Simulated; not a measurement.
# BaTiO3: one candidate structure

Aim: relax BaTiO3 from this start, structure listed in a database for this formula (R3m, No. 160), and see where it ends.

Method: DFT r2SCAN, scalar-relativistic, plane waves, PAW.

## 1. Starting point

Symmetry: R3m, No. 160, trigonal system. The conventional cell has a = 5.697 Å, b = 5.697 Å, c = 7.007 Å, α = 90.00°, β = 90.00°, γ = 120.00°. Ba (site symmetry 3m) is surrounded by 12 O at 2.79 to 2.92 Å. Ti (site symmetry 3m) has 6 O at 1.89 to 2.16 Å as nearest neighbours. O (site symmetry m) is surrounded by 2 Ti at 1.89 to 2.16 Å.

Structure file:

```xyz
5
Lattice="2.8483 1.6444 2.3356 -2.8483 1.6444 2.3356 0.0000 -3.2889 2.3356" Properties=species:S:1:pos:R:3 pbc="T T T"
Ba    0.0000    0.0000    0.0010
Ti    0.0000    0.0000    3.5968
O    -1.3978    0.8070    4.5721
O     0.0000   -1.6141    4.5721
O     1.3978    0.8070    4.5721
```

## 2. Probe: one point at the start

Input file input.yaml:

```yaml
crystal:
  lattice:
    - [2.8482561214, 1.6444414384, 2.3355603327]
    - [-2.8482561214, 1.6444414384, 2.3355603327]
    - [0.0, -3.2888828769, 2.3355603327]
  atoms:
    - { symbol: Ba, position: [0.00014604, 0.00014604, 0.00014604] }
    - { symbol: Ti, position: [0.51333771, 0.51333771, 0.51333771], spin: 1.0 }
    - { symbol: O, position: [0.48895031, 0.97971663, 0.48895031] }
    - { symbol: O, position: [0.48895031, 0.48895031, 0.97971663] }
    - { symbol: O, position: [0.97971663, 0.48895031, 0.48895031] }
basis:
  ecutwfc: 500
kpoints:
  mp_grid: { grid: [6, 6, 6] }
hamiltonian:
  xc: r2scan
scf:
  occupations: { method: gaussian, width: 0.1 }
  lower_state_search: "off"
output:
  forces: true
  stress: true
  eigenvalues: true
  populations: true
magnetization:
  spin_polarized: true
```

Started as:

```
dft run input.yaml --threads 1 --pin off --max-ram 3072MiB --backend cpu --events-out ev --progress --plain --runs-dir out
```

What it wrote (excerpt; [...] marks lines left out):

```text
[...]
this state was not tested for a lower state beside it, because the mixer in use, unlike msr1, does not test its closes by its own steps (another_mixer; see scf.mixing.algorithm and scf.lower_state_search)
SCF converged after 17 iterations
Magnetization: 0.0000 μB (20.0000 up, 20.0000 down)
Absolute magnetization: 0.0000 μB (∫|ρ↑−ρ↓|, with the PAW one-centre terms)
Spin contamination: 0.0000 ħ² per cell (⟨S²⟩ above its minimum at these occupations)
[...]
  atom   3  O      0.07129404    -0.04116163    -0.07179298
  atom   4  O     -0.00000000     0.08232326    -0.07179298
  atom   5  O     -0.07129404    -0.04116163    -0.07179298
[...]
--- Stress (GPa, compression-positive) ---
       -1.858317       0.000000       0.000000
        0.000000      -1.858317      -0.000000
       -0.000000      -0.000000      -1.670224
  P = ⅓ Tr σ = -1.7956 GPa (-17.956 kbar)
--- Band table (eV; the first three rows and the last of 64) ---
[... band rows left out ...]
[...]
--- Löwdin populations: 5 sites ---
  site symbol       q [e]    m [muB]
     0     Ba      8.2192     0.0000
     1     Ti     10.7070     0.0000
     2      O      6.9119    -0.0000
     3      O      6.9119    -0.0000
     4      O      6.9119    -0.0000
  spilling = 0.008454 (of n_electrons = 40.000000)
```

It took 26 s on 1 thread of Intel Xeon 6975P-C (Granite Rapids), shared host; peak memory 0.55 GiB.

By site:

| atom | Löwdin electrons |
| --- | --- |
| Ba1 | 8.22 |
| Ti2 | 10.71 |
| O3 | 6.91 |
| O4 | 6.91 |
| O5 | 6.91 |

The Löwdin counts miss 0.34 of the 40 electrons, which the atomic orbitals do not span, so they are no charges.

The probe gives pressure -1.8 GPa, largest force 0.18 eV/Å, gap on this mesh 2.75 eV.

[end of part 1 of 3]
